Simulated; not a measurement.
**The ruthenium atom (quintet): density functionals in def2-QZVPP**

What do functionals of several rungs give for the ruthenium atom (quintet)?

Program: an electronic-structure code, Gaussian basis. Level of theory: def2-QZVPP, all electrons in the functionals, frozen cores in the correlation of double hybrids and RPA. These are calculated values, not measurements.

The runs, in order: SPW92, PBE, BLYP, revPBE, r2SCAN, B97M-V, PBE0, B3LYP, r2SCANh, r2SCAN0, BHLYP, CAM-B3LYP, wB97X-V, wB97M-V, HSE06, B2PLYP, PBE-QIDH.

## 1. The atom

A free atom, in its lowest state of this spin that the program finds. No spin-orbit coupling is included. Elements past krypton take def2 core potentials.

1 atom, charge 0, spin multiplicity 5.

No dispersion term is added; B97M-V, wB97X-V, wB97M-V hold VV10 nonlocal correlation. B3LYP takes the VWN-RPA correlation. HSE06 is the plane-wave form.

## 2. SPW92 (unrestricted)

in.yaml

```yaml
crystal:
  periodic: [false, false, false]
  atoms:
    - {symbol: Ru, position_ang: [0.000000, 0.000000, 0.000000]}
basis:
  gaussian: {orbitals: "def2-QZVPP.json"}
magnetization: {spin_polarized: true, initial_magnetization: 4}
hamiltonian: {xc: {name: SPW92}}
```

Launch:

```bash
$ dft run in.yaml --threads 1 --pin off --events-out ev --progress --plain --max-ram 2611MiB
```

Standard output:

```text
Functional definition: SPW92
  name "SPW92"
  cite "Dirac, Proc. Camb. Phil. Soc. 26, 376 (1930) doi:10.1017/S0305004100016108"
  cite "Slater, Phys. Rev. 81, 385 (1951) doi:10.1103/PhysRev.81.385"
  cite "Perdew & Wang, Phys. Rev. B 45, 13244 (1992) doi:10.1103/PhysRevB.45.13244"
  exchange = slater_x
  correlation = pw_c
391 factors; their error is unknown
mean field evaluation 1: about -2571.5935 eV, gradient 2.4e1 eV
mean field evaluation 2: about -2561.1142 eV, gradient 5.6e1 eV
mean field evaluation 4: about -2573.7041 eV, gradient 7.7e0 eV
mean field evaluation 8: about -2574.1339 eV, gradient 5.4e-1 eV
mean field evaluation 16: about -2574.1332 eV, gradient 7.8e-4 eV
mean field evaluation 32: about -2574.0193 eV, gradient 1.8e-4 eV
mean field evaluation 64: about -2574.0459 eV, gradient 7.1e-1 eV
mean field evaluation 96: about -2573.6099 eV, gradient 7.4e0 eV
mean field evaluation 128: about -2573.9886 eV, gradient 1.2e0 eV
mean field -2574.13319306 eV, -94.5976500348 hartree, gradient 1.6e-5 eV, S^2 6.001139; 13 other end points of the search recorded, 0 dependent functions left out
reference -2574.13322301 eV, -94.5976511355 hartree; 10, 6 occupied and 78, 82 virtual orbitals, 391 factors
Total energy: -2574.13322301 eV, -94.5976511355 hartree
```

Wall time 6.5 s (1 thread of Intel Xeon, shared host).

From the report: ⟨S²⟩ of the determinant 6.001 (pure quintet: 6.00).

## 3. PBE (unrestricted)

Edit in.yaml of step 2 so:

```diff
@@ -7,2 +7,3 @@
 magnetization: {spin_polarized: true, initial_magnetization: 4}
-hamiltonian: {xc: {name: SPW92}}
+hamiltonian: {xc: {name: PBE}}
+output: {orbitals: {seedname: orbitals}}
```

The command is unchanged.

Standard output, cut to the lines that bear on the results:

```text
Functional definition: PBE
  name "PBE"
  cite "Perdew, Burke & Ernzerhof, Phys. Rev. Lett. 77, 3865 (1996) doi:10.1103/PhysRevLett.77.3865"
  parent pbe
[...]
391 factors; their error is unknown
[...]
mean field -2580.24775836 eV, -94.8223561651 hartree, gradient 1.2e-5 eV, S^2 6.001182; 21 other end points of the search recorded, 0 dependent functions left out
reference -2580.24779671 eV, -94.8223575742 hartree; 10, 6 occupied and 78, 82 virtual orbitals, 391 factors
Total energy: -2580.24779671 eV, -94.8223575742 hartree
```

Wall time 19 s (1 thread of Intel Xeon, shared host).

From the report: ⟨S²⟩ of the determinant 6.001 (pure quintet: 6.00).

## 4. BLYP (unrestricted)

Edit in.yaml of step 3 so:

```diff
@@ -7,3 +7,2 @@
 magnetization: {spin_polarized: true, initial_magnetization: 4}
-hamiltonian: {xc: {name: PBE}}
-output: {orbitals: {seedname: orbitals}}
+hamiltonian: {xc: {name: BLYP}}
```

The command is unchanged.

Standard output, cut to the lines that bear on the results:

```text
Functional definition: BLYP
  name "BLYP"
  cite "Becke, Phys. Rev. A 38, 3098 (1988) doi:10.1103/PhysRevA.38.3098"
  cite "Lee, Yang & Parr, Phys. Rev. B 37, 785 (1988) doi:10.1103/PhysRevB.37.785"
[...]
391 factors; their error is unknown
[...]
mean field -2579.12065473 eV, -94.7809358704 hartree, gradient 8.7e-6 eV, S^2 6.001838; 11 other end points of the search recorded, 0 dependent functions left out
reference -2579.12086606 eV, -94.7809436367 hartree; 10, 6 occupied and 78, 82 virtual orbitals, 391 factors
Total energy: -2579.12086606 eV, -94.7809436367 hartree
```

Run time: 15 s. Hardware: 1 thread of Intel Xeon, shared host.

From the report: ⟨S²⟩ of the determinant 6.002 (pure quintet: 6.00).

## 5. revPBE (unrestricted)

Edit in.yaml of step 4 so:

```diff
@@ -7,2 +7,2 @@
 magnetization: {spin_polarized: true, initial_magnetization: 4}
-hamiltonian: {xc: {name: BLYP}}
+hamiltonian: {xc: {name: revPBE}}
```

The command is unchanged.

Standard output, cut to the lines that bear on the results:

```text
Functional definition: revPBE
  name "revPBE"
  cite "Zhang & Yang, Phys. Rev. Lett. 80, 890 (1998) doi:10.1103/PhysRevLett.80.890"
  cite "Perdew, Burke & Ernzerhof, Phys. Rev. Lett. 77, 3865 (1996) doi:10.1103/PhysRevLett.77.3865"
[...]
391 factors; their error is unknown
[...]
mean field -2581.49932221 eV, -94.8683502880 hartree, gradient 2.3e-5 eV, S^2 6.001425; 11 other end points of the search recorded, 0 dependent functions left out
reference -2581.49936951 eV, -94.8683520264 hartree; 10, 6 occupied and 78, 82 virtual orbitals, 391 factors
Total energy: -2581.49936951 eV, -94.8683520264 hartree
```

Run time: 14 s. Hardware: 1 thread of Intel Xeon, shared host.

From the report: ⟨S²⟩ of the determinant 6.001 (pure quintet: 6.00).

## 6. r2SCAN (unrestricted)

Edit in.yaml of step 5 so:

```diff
@@ -7,2 +7,2 @@
 magnetization: {spin_polarized: true, initial_magnetization: 4}
-hamiltonian: {xc: {name: revPBE}}
+hamiltonian: {xc: {name: r2SCAN}}
```

The command is unchanged.

Standard output, cut to the lines that bear on the results:

```text
Functional definition: r2SCAN
  name "r2SCAN"
  cite "Furness, Kaplan, Ning, Perdew & Sun, J. Phys. Chem. Lett. 11, 8208 (2020) doi:10.1021/acs.jpclett.0c02405"
  cite "Furness, Kaplan, Ning, Perdew & Sun, J. Phys. Chem. Lett. 11, 9248 (2020) doi:10.1021/acs.jpclett.0c03077"
  parent r2scan
[...]
391 factors; their error is unknown
[...]
mean field -2580.80704844 eV, -94.8429096964 hartree, gradient 2.9e-5 eV, S^2 6.002276; 17 other end points of the search recorded, 0 dependent functions left out
reference -2580.80706849 eV, -94.8429104333 hartree; 10, 6 occupied and 78, 82 virtual orbitals, 391 factors
Total energy: -2580.80706849 eV, -94.8429104333 hartree
```

It took 30 s on 1 thread of Intel Xeon, shared host.

From the report: ⟨S²⟩ of the determinant 6.002 (pure quintet: 6.00).

## 7. B97M-V (unrestricted)

Edit in.yaml of step 6 so:

```diff
@@ -7,2 +7,2 @@
 magnetization: {spin_polarized: true, initial_magnetization: 4}
-hamiltonian: {xc: {name: r2SCAN}}
+hamiltonian: {xc: {name: B97M-V}}
```

Launched as before.

Standard output, cut to the lines that bear on the results:

```text
Functional definition: B97M-V
  name "B97M-V"
  cite "Mardirossian & Head-Gordon, J. Chem. Phys. 142, 074111 (2015) doi:10.1063/1.4907719"
  cite "Becke, J. Chem. Phys. 107, 8554 (1997) doi:10.1063/1.475007"
  cite "Vydrov & Van Voorhis, J. Chem. Phys. 133, 244103 (2010) doi:10.1063/1.3521275"
  # Of w^i u^j: cxij and so on, Table III.
[...]
  gx(w, u) = cx00 + cx01*u + cx02*u^2 + (cx10 + cx11*u)*w
  gss(w, u) = css00 + css02*u^2 + css10*w + (css32*w^3 + css42*w^4)*u^2
  gos(w, u) = cos00 + cos01*u + cos03*u^3 + cos10*w + cos32*w^3*u^2
[...]
      + integral(e_c_pw_mod_opposite_spin*gos(b97_w_opposite, b97_u_opposite)) + vv10(b, c)
391 factors; their error is unknown
[...]
mean field -2579.93689460 eV, -94.8109321325 hartree, gradient 2.8e-5 eV, S^2 6.002928; 7 other end points of the search recorded, 0 dependent functions left out
reference -2579.93694613 eV, -94.8109340262 hartree; 10, 6 occupied and 78, 82 virtual orbitals, 391 factors
Total energy: -2579.93694613 eV, -94.8109340262 hartree
```

Wall time 17 s (1 thread of Intel Xeon, shared host).

From the report: ⟨S²⟩ of the determinant 6.003 (pure quintet: 6.00).

## 8. PBE0 (unrestricted)

Edit in.yaml of step 7 so:

```diff
@@ -7,2 +7,3 @@
 magnetization: {spin_polarized: true, initial_magnetization: 4}
-hamiltonian: {xc: {name: B97M-V}}
+hamiltonian: {xc: {name: PBE0}}
+output: {orbitals: {seedname: orbitals}}
```

Launched as before.

Standard output:

```text
Functional definition: PBE0
  name "PBE0"
  cite "Adamo & Barone, J. Chem. Phys. 110, 6158 (1999) doi:10.1063/1.478522"
  cite "Perdew, Burke & Ernzerhof, Phys. Rev. Lett. 77, 3865 (1996) doi:10.1103/PhysRevLett.77.3865"
  parent pbe
  parameter a = 0.25
  parameter kappa = 0.804
  parameter beta = 0.06672455060314922
  exchange = (1 - a)*pbe_x(kappa = kappa, mu = beta*pi^2/3) + a*exact_x
  correlation = pbe_c(beta = beta)
473 factors; their error is unknown
mean field evaluation 1: about -2576.9586 eV, gradient 2.4e1 eV
mean field evaluation 2: about -2571.1065 eV, gradient 4.4e1 eV
mean field evaluation 4: about -2579.0148 eV, gradient 1.8e0 eV
mean field evaluation 8: about -2579.3835 eV, gradient 9.7e-1 eV
mean field evaluation 16: about -2579.6036 eV, gradient 2.2e-5 eV
mean field evaluation 32: about -2579.5810 eV, gradient 2.3e0 eV
mean field -2579.60362484 eV, -94.7986846946 hartree, gradient 2.4e-5 eV, S^2 6.001705; 6 other end points of the search recorded, 0 dependent functions left out
reference -2579.60365338 eV, -94.7986857437 hartree; 10, 6 occupied and 78, 82 virtual orbitals, 473 factors
Total energy: -2579.60365338 eV, -94.7986857437 hartree
```

It took 3.6 s on 1 thread of Intel Xeon, shared host.

From the report: ⟨S²⟩ of the determinant 6.002 (pure quintet: 6.00).

## 9. B3LYP (unrestricted)

Edit in.yaml of step 8 so:

```diff
@@ -7,3 +7,2 @@
 magnetization: {spin_polarized: true, initial_magnetization: 4}
-hamiltonian: {xc: {name: PBE0}}
-output: {orbitals: {seedname: orbitals}}
+hamiltonian: {xc: {name: B3LYP}}
```

Same command.

Standard output, cut to the lines that bear on the results:

```text
Functional definition: B3LYP
  name "B3LYP"
  cite "Stephens, Devlin, Chabalowski & Frisch, J. Phys. Chem. 98, 11623 (1994) doi:10.1021/j100096a001"
  cite "Becke, Phys. Rev. A 38, 3098 (1988) doi:10.1103/PhysRevA.38.3098"
  cite "Lee, Yang & Parr, Phys. Rev. B 37, 785 (1988) doi:10.1103/PhysRevB.37.785"
  cite "Vosko, Wilk & Nusair, Can. J. Phys. 58, 1200 (1980) doi:10.1139/p80-159"
[...]
458 factors; their error is unknown
[...]
mean field -2580.82301191 eV, -94.8434963432 hartree, gradient 1.1e-5 eV, S^2 6.002162; 6 other end points of the search recorded, 0 dependent functions left out
reference -2580.82317094 eV, -94.8435021873 hartree; 10, 6 occupied and 78, 82 virtual orbitals, 458 factors
Total energy: -2580.82317094 eV, -94.8435021873 hartree
```

Run time: 5 s. Hardware: 1 thread of Intel Xeon, shared host.

From the report: ⟨S²⟩ of the determinant 6.002 (pure quintet: 6.00).

## 10. r2SCANh (unrestricted)

Edit in.yaml of step 9 so:

```diff
@@ -7,2 +7,2 @@
 magnetization: {spin_polarized: true, initial_magnetization: 4}
-hamiltonian: {xc: {name: B3LYP}}
+hamiltonian: {xc: {name: r2SCANh}}
```

The command is unchanged.

Standard output, cut to the lines that bear on the results:

```text
Functional definition: r2SCANh
  name "r2SCANh"
  cite "Bursch, Neugebauer, Ehlert & Grimme, J. Chem. Phys. 156, 134105 (2022) doi:10.1063/5.0086040"
  cite "Furness, Kaplan, Ning, Perdew & Sun, J. Phys. Chem. Lett. 11, 8208 (2020) doi:10.1021/acs.jpclett.0c02405"
  cite "Furness, Kaplan, Ning, Perdew & Sun, J. Phys. Chem. Lett. 11, 9248 (2020) doi:10.1021/acs.jpclett.0c03077"
  parent r2scan
[...]
391 factors; their error is unknown
[...]
mean field -2580.38951412 eV, -94.8275655931 hartree, gradient 1.7e-5 eV, S^2 6.002412; 6 other end points of the search recorded, 0 dependent functions left out
reference -2580.38953237 eV, -94.8275662637 hartree; 10, 6 occupied and 78, 82 virtual orbitals, 391 factors
Total energy: -2580.38953237 eV, -94.8275662637 hartree
```

Wall time 6 s (1 thread of Intel Xeon, shared host).

From the report: ⟨S²⟩ of the determinant 6.002 (pure quintet: 6.00).

[end of part 1 of 2]
